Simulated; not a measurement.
# Rb in [Kr] 5s1: an all-electron calculation

Aim: the levels, the sizes of the orbitals and the parts of the energy of neutral rubidium.

Method: scalar-relativistic Kohn-Sham, PBE, spin-unpolarised, spherical densities, finite nucleus. Code: a radial shooting solver on a logarithmic mesh, Libxc functionals.

**1. The atom as given**

| Property | Result |
| --- | --- |
| element | rubidium (Z = 37) |
| charge | 0 |
| electrons | 37 |
| configuration | [Kr] 5s1 |
| nuclear rms radius | 4.2036 fm |

The outer shells:

Rb
```
[Kr] core
5s [↑ ]
```

**2. The calculation**

Settings of this run:

```text
Z 37
configuration [Kr] 5s1 4d0 5p0 6s0 4f0
relativity scalar-relativistic
functional pbe,pbe
spin unpolarised
nucleus finite rms 4.2036 fm
c 137.035999084
```

Q: Predict the outcome of this run.

The runs gave:

| quantity | value |
| --- | --- |
| total energy | -2981.16903 hartree |
| exchange-correlation share of it | 3.38 % |
| −T/E | 1.0241 |
| highest occupied level | 5s, -2.231 eV |
| most extended occupied level | 5s, <r> = 5.25 bohr |
| radius at density 0.001 e/bohr³ | 4.51 bohr |
| maxima of the radial density | 3 |
| ionisation energy, NIST | 4.177 (exp.) eV |

What this shows: The radial density shows 3 maxima for 5 occupied principal shells; where shells overlap, one shows as a shoulder or not at all. −T/E is 1.024: with relativity the kinetic term as defined here no longer equals −E. The top level binds by 2.231 eV, 53 % of the NIST ionisation energy of 4.177 eV; the potential of a semilocal functional falls off too fast, so its top eigenvalue is too shallow. Spin polarisation and multiplet splitting are left out.

**Sources of the measured values.**

From NIST: ionisation energy of Rb 4.17713 eV.

The run behind this took 0.17 s on one thread (processor not recorded).
